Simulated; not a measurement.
**AlGeH2+ (triplet): from Hartree-Fock to the top rungs, cc-pVDZ**

Aim: climb from Hartree-Fock through coupled cluster and multireference methods for AlGeH2+ (triplet) at one geometry and basis, and see what each rung misses.

The runs use an electronic-structure code, Gaussian basis; cc-pVDZ, core rule «outside noble gas», up to 19 orbitals frozen.

To be run: UHF; CCSD(T) on ROHF; CCSD(T) on UHF; BCCD(T) on ROHF; CISD as a restricted active space (open shells left free, so some higher excitations enter); CCSDT(Q) on ROHF; CCSDT(Q) on UHF; CASSCF and MRCISD+Q, 8 electrons in 10 orbitals; CASSCF and MRCISD+Q(relaxed), 8 electrons in 10 orbitals; CASSCF and NEVPT2, 8 electrons in 10 orbitals.

28 further runs of the same task are left out: 2 for a known fault of the program, 15 that didn't finish, 11 set aside as unsound or not needed. Runs told in other sessions of the task aren't counted.

## (1) What is computed

The geometry is a PBE0/def2-TZVP stationary point (not a proven minimum) of the parent state, kept for this charge and spin. No spin-orbit coupling is included. The filled d shell of Ge may be among the frozen orbitals whatever the setting's name suggests.

4 atoms, charge 1, spin multiplicity 3.

Atoms are counted from 1 here; the program's logs count them from 0.

Bond lengths: Ge1–Al2 2.351 Å, Ge1–H3 1.728 Å, Al2–H3 1.913 Å, Al2–H4 1.597 Å. Angles: Al2–Ge1–H3 53.3°, Ge1–Al2–H3 46.4°, Ge1–Al2–H4 161.9°, H3–Al2–H4 115.5°, Ge1–H3–Al2 80.3°.

As a file:

```xyz
4
AlGeH2
Ge    0.00000    0.00332    0.67303
Al    0.00000   -0.07350   -1.67695
H     0.00000    1.35459   -0.40354
H     0.00000    0.37371   -3.20991
```

In the tables R marks a restricted open-shell determinant and U an unrestricted one; 'valence' is the active space of 8 electrons in 10 orbitals; energies count from the table's Hartree-Fock row.

## (2) UHF

Input file in.yaml:

```yaml
crystal:
  periodic: [false, false, false]
  atoms:
    - {symbol: Ge, position_ang: [0.000000, 0.003318, 0.673029]}
    - {symbol: Al, position_ang: [0.000000, -0.073496, -1.676950]}
    - {symbol: H, position_ang: [0.000000, 1.354593, -0.403542]}
    - {symbol: H, position_ang: [0.000000, 0.373709, -3.209907]}
basis:
  gaussian: {orbitals: cc-pVDZ}
total_charge: 1
magnetization: {spin_polarized: true, initial_magnetization: 2}
hamiltonian: {xc: hf}
output: {orbitals: {seedname: orbitals}}
```

On the command line:

```
dft run in.yaml --threads 1 --pin off --events-out ev --progress --plain --max-ram 2393MiB
```

What it wrote:

```text
Functional definition: HF
  name "HF"
  cite "Fock, Z. Phys. 61, 126 (1930) doi:10.1007/BF01340294"
  parent pbe
  exchange = exact_x
  correlation = 0
596 factors; integrals over basis functions are off by at most 1.1e-3 eV
mean field evaluation 1: about -63077.4456 eV, gradient 7.5e0 eV
mean field evaluation 2: about -63077.4511 eV, gradient 7.5e0 eV
mean field evaluation 4: about -63078.3699 eV, gradient 1.1e0 eV
mean field evaluation 8: about -63078.4128 eV, gradient 1.3e-2 eV
mean field evaluation 16: about -63078.1777 eV, gradient 1.2e0 eV
mean field evaluation 32: about -63078.3970 eV, gradient 4.2e-1 eV
mean field -63078.41277180 eV, -2318.0889132798 hartree, gradient 2.6e-5 eV, S^2 2.036809; 2 other end points of the search recorded, 0 dependent functions left out
reference -63078.41277180 eV, -2318.0889132798 hartree; 24, 22 occupied and 31, 33 virtual orbitals, 596 factors
Total energy: -63078.41277180 eV, -2318.0889132798 hartree
```

Run time: 2 s. Hardware: 1 thread of Arm Neoverse V1, shared host.

From the report: ⟨S²⟩ of the determinant 2.037 (pure triplet: 2.00).

## (3) CCSD(T) on ROHF

Edit in.yaml of step 2 so:

```diff
@@ -10,4 +10,4 @@
 total_charge: 1
-magnetization: {spin_polarized: true, initial_magnetization: 2}
-hamiltonian: {xc: hf}
-output: {orbitals: {seedname: orbitals}}
+magnetization: {spin_polarized: false, initial_magnetization: 2}
+correlation: {method: ccsd_t, electrons: outside_noble_gas}
+output: {forces: true}
```

The command is unchanged.

What it wrote (excerpt; [...] marks lines left out):

```text
Functional definition: HF
  name "HF"
  cite "Fock, Z. Phys. 61, 126 (1930) doi:10.1007/BF01340294"
  parent pbe
[...]
596 factors; integrals over basis functions are off by at most 1.1e-3 eV
[...]
mean field -63078.25238700 eV, -2318.0830192472 hartree, gradient 2.7e-6 eV, S^2 2.000000; 4 other end points of the search recorded, 0 dependent functions left out
[...]
determinant -63078.25238700 eV, -2318.0830192472 hartree, with singles and doubles -63082.23856541 eV, -2318.2295086019 hartree
determinant -63076.25014481 eV, -2318.0094382038 hartree, with singles and doubles -63080.38799665 eV, -2318.1615014543 hartree
determinant -63075.56076461 eV, -2317.9841039488 hartree, with singles and doubles -63079.42256940 eV, -2318.1260226572 hartree
19 core orbitals not correlated: weight in the atoms' cores, before any rotation towards them, 1.000 or more for the frozen orbitals, at most 0.000 for the correlated occupied ones
reference -63078.25238700 eV, -2318.0830192472 hartree; 5, 3 occupied and 31, 33 virtual orbitals, 596 factors
second order -3.06478789 eV of doubles, -0.06690031 eV of singles
cycle   1  -3.98624572 eV  change   -6.7e-5 eV  update   2.1e-3
[...]
cycle  11  -3.98719183 eV  change   -5.0e-7 eV  update   4.6e-7
perturbative correction -0.13001643 eV, -0.0047780158 hartree
[...]
Total energy: -63082.36959527 eV, -2318.2343238602 hartree
Atom 0 at     0.000000     0.003318     0.673029 Å, force     0.000000    -0.350168     1.293181 eV/Å
Atom 1 at     0.000000    -0.073496    -1.676950 Å, force     0.000000     1.024966    -0.961736 eV/Å
Atom 2 at     0.000000     1.354593    -0.403542 Å, force     0.000000    -0.302039    -0.598637 eV/Å
Atom 3 at     0.000000     0.373709    -3.209907 Å, force     0.000000    -0.372760     0.267192 eV/Å
Dipole moment:    -0.000000    -0.102396    -0.703627 e Å
```

Wall time 6.5 s (1 thread of Arm Neoverse V1, shared host).

From the report: correlation -4.1172 eV; T1 0.030; largest double amplitude 0.06.

## (4) CCSD(T) on UHF

Edit in.yaml of step 3 so:

```diff
@@ -10,3 +10,3 @@
 total_charge: 1
-magnetization: {spin_polarized: false, initial_magnetization: 2}
+magnetization: {spin_polarized: true, initial_magnetization: 2}
 correlation: {method: ccsd_t, electrons: outside_noble_gas}
```

The command is unchanged.

What it wrote (excerpt; [...] marks lines left out):

```text
Functional definition: HF
  name "HF"
  cite "Fock, Z. Phys. 61, 126 (1930) doi:10.1007/BF01340294"
  parent pbe
[...]
596 factors; integrals over basis functions are off by at most 1.1e-3 eV
[...]
mean field -63078.41277180 eV, -2318.0889132798 hartree, gradient 3.0e-6 eV, S^2 2.036809; 4 other end points of the search recorded, 0 dependent functions left out
determinant -63078.41277180 eV, -2318.0889132798 hartree, with singles and doubles -63082.24775894 eV, -2318.2298464577 hartree
determinant -63076.55272645 eV, -2318.0205578741 hartree, with singles and doubles -63080.39572249 eV, -2318.1617853735 hartree
determinant -63075.68751028 eV, -2317.9887617661 hartree, with singles and doubles -63079.43266875 eV, -2318.1263938014 hartree
19 core orbitals not correlated: weight in the atoms' cores, before any rotation towards them, 1.000 or more for the frozen orbitals, at most 0.000 for the correlated occupied ones
reference -63078.41277180 eV, -2318.0889132798 hartree; 5, 3 occupied and 31, 33 virtual orbitals, 596 factors
second order -2.94807160 eV of doubles, -0.00000000 eV of singles
cycle   1  -3.83502609 eV  change   -3.9e-5 eV  update   8.1e-4
[...]
cycle  11  -3.83520782 eV  change   -7.0e-7 eV  update   4.5e-7
perturbative correction -0.12609668 eV, -0.0046339677 hartree
[...]
Total energy: -63082.37407631 eV, -2318.2344885354 hartree
Atom 0 at     0.000000     0.003318     0.673029 Å, force    -0.000000    -0.351277     1.285591 eV/Å
Atom 1 at     0.000000    -0.073496    -1.676950 Å, force     0.000000     1.026040    -0.955717 eV/Å
Atom 2 at     0.000000     1.354593    -0.403542 Å, force     0.000000    -0.300978    -0.598435 eV/Å
Atom 3 at     0.000000     0.373709    -3.209907 Å, force    -0.000000    -0.373785     0.268561 eV/Å
Dipole moment:     0.000000    -0.102541    -0.704706 e Å
```

It took 6 s on 1 thread of Arm Neoverse V1, shared host.

From the report: ⟨S²⟩ of the determinant 2.037 (pure triplet: 2.00); correlation -3.9613 eV; T1 0.025; largest double amplitude 0.06.

## (5) BCCD(T) on ROHF

Edit in.yaml of step 4 so:

```diff
@@ -10,4 +10,3 @@
 total_charge: 1
-magnetization: {spin_polarized: true, initial_magnetization: 2}
-correlation: {method: ccsd_t, electrons: outside_noble_gas}
-output: {forces: true}
+magnetization: {spin_polarized: false, initial_magnetization: 2}
+correlation: {method: bccd_t, electrons: outside_noble_gas}
```

Same command.

What it wrote (excerpt; [...] marks lines left out):

```text
Functional definition: HF
  name "HF"
  cite "Fock, Z. Phys. 61, 126 (1930) doi:10.1007/BF01340294"
  parent pbe
[...]
596 factors; integrals over basis functions are off by at most 1.1e-3 eV
[...]
mean field -63078.25238700 eV, -2318.0830192472 hartree, gradient 2.7e-6 eV, S^2 2.000000; 4 other end points of the search recorded, 0 dependent functions left out
[...]
determinant -63078.25238700 eV, -2318.0830192472 hartree, with singles and doubles -63082.23856541 eV, -2318.2295086019 hartree
determinant -63076.25014481 eV, -2318.0094382038 hartree, with singles and doubles -63080.38799665 eV, -2318.1615014543 hartree
determinant -63075.56076461 eV, -2317.9841039488 hartree, with singles and doubles -63079.42256940 eV, -2318.1260226572 hartree
19 core orbitals not correlated: weight in the atoms' cores, before any rotation towards them, 1.000 or more for the frozen orbitals, at most 0.000 for the correlated occupied ones
reference -63078.25238700 eV, -2318.0830192472 hartree; 5, 3 occupied and 31, 33 virtual orbitals, 596 factors
second order -3.06478789 eV of doubles, -0.06690031 eV of singles
cycle   1  -3.98672185 eV  change   -5.4e-4 eV  update   7.8e-3
[...]
cycle  10  -3.98260250 eV  change    4.0e-6 eV  update   8.6e-6
perturbative correction -0.13446152 eV, -0.0049413698 hartree
Total energy: -63082.36945103 eV, -2318.2343185596 hartree
```

Run time: 4.1 s. Hardware: 1 thread of Arm Neoverse V1, shared host.

From the report: correlation -4.1171 eV; largest double amplitude 0.05.

## (6) CISD as a restricted active space (open shells left free, so some higher excitations enter)

Edit in.yaml of step 5 so:

```diff
@@ -11,2 +11,2 @@
 magnetization: {spin_polarized: false, initial_magnetization: 2}
-correlation: {method: bccd_t, electrons: outside_noble_gas}
+correlation: {active_space: {ras: {orbitals: [3, 2, 31], electrons: 8, max_holes: 2, max_particles: 2}, fixed_orbitals: true}}
```

Same command.

What it wrote:

```text
Functional definition: HF
  name "HF"
  cite "Fock, Z. Phys. 61, 126 (1930) doi:10.1007/BF01340294"
  parent pbe
  exchange = exact_x
  correlation = 0
596 factors; integrals over basis functions are off by at most 1.1e-3 eV
mean field evaluation 1: about -63077.4375 eV, gradient 8.6e0 eV
mean field evaluation 2: about -63077.4427 eV, gradient 8.6e0 eV
mean field evaluation 4: about -63078.2349 eV, gradient 1.1e0 eV
mean field evaluation 8: about -63078.2524 eV, gradient 9.0e-3 eV
mean field evaluation 16: about -63078.2135 eV, gradient 6.1e-1 eV
mean field -63078.25238700 eV, -2318.0830192472 hartree, gradient 2.7e-6 eV, S^2 2.000000; 2 other end points of the search recorded, 0 dependent functions left out
reference -63078.25238700 eV, -2318.0830192472 hartree; 24, 22 occupied and 31, 33 virtual orbitals, 596 factors
state -63082.00988321 eV, -2318.2211046859 hartree
Total energy: -63082.00988321 eV, -2318.2211046859 hartree
```

Run time: 2.2 s. Hardware: 1 thread of Arm Neoverse V1, shared host.

From the report: 41,344 determinants.

## (7) CCSDT(Q) on ROHF

Edit in.yaml of step 6 so:

```diff
@@ -11,2 +11,2 @@
 magnetization: {spin_polarized: false, initial_magnetization: 2}
-correlation: {active_space: {ras: {orbitals: [3, 2, 31], electrons: 8, max_holes: 2, max_particles: 2}, fixed_orbitals: true}}
+correlation: {method: ccsdt_q, electrons: outside_noble_gas}
```

Launched as before.

What it wrote (excerpt; [...] marks lines left out):

```text
Functional definition: HF
  name "HF"
  cite "Fock, Z. Phys. 61, 126 (1930) doi:10.1007/BF01340294"
  parent pbe
[...]
1071 factors; integrals over basis functions are off by at most 1.6e-7 eV
[...]
mean field -63078.25246214 eV, -2318.0830220085 hartree, gradient 2.7e-6 eV, S^2 2.000000; 4 other end points of the search recorded, 0 dependent functions left out
[...]
determinant -63078.25246214 eV, -2318.0830220085 hartree, with singles and doubles -63082.23863857 eV, -2318.2295112903 hartree
determinant -63076.25020859 eV, -2318.0094405477 hartree, with singles and doubles -63080.38805824 eV, -2318.1615037175 hartree
determinant -63075.56083117 eV, -2317.9841063949 hartree, with singles and doubles -63079.42265993 eV, -2318.1260259842 hartree
19 core orbitals not correlated: weight in the atoms' cores, before any rotation towards them, 1.000 or more for the frozen orbitals, at most 0.000 for the correlated occupied ones
reference -63078.25246214 eV, -2318.0830220085 hartree; 5, 3 occupied and 31, 33 virtual orbitals, 1071 factors
second order -3.06481433 eV of doubles, -0.06689950 eV of singles
cycle   1  -3.72384453 eV  change   -5.9e-1 eV  update   8.0e-2
[...]
cycle  19  -4.15283852 eV  change   -5.2e-7 eV  update   3.3e-7
perturbative correction -0.00634518 eV, -0.0002331811 hartree
Total energy: -63082.41164585 eV, -2318.2358691905 hartree
```

Wall time 17 s (1 thread of Arm Neoverse V1, shared host); peak memory 0.26 GiB.

From the report: correlation -4.1592 eV; T1 0.032; largest double amplitude 0.06.

[end of part 1 of 2]
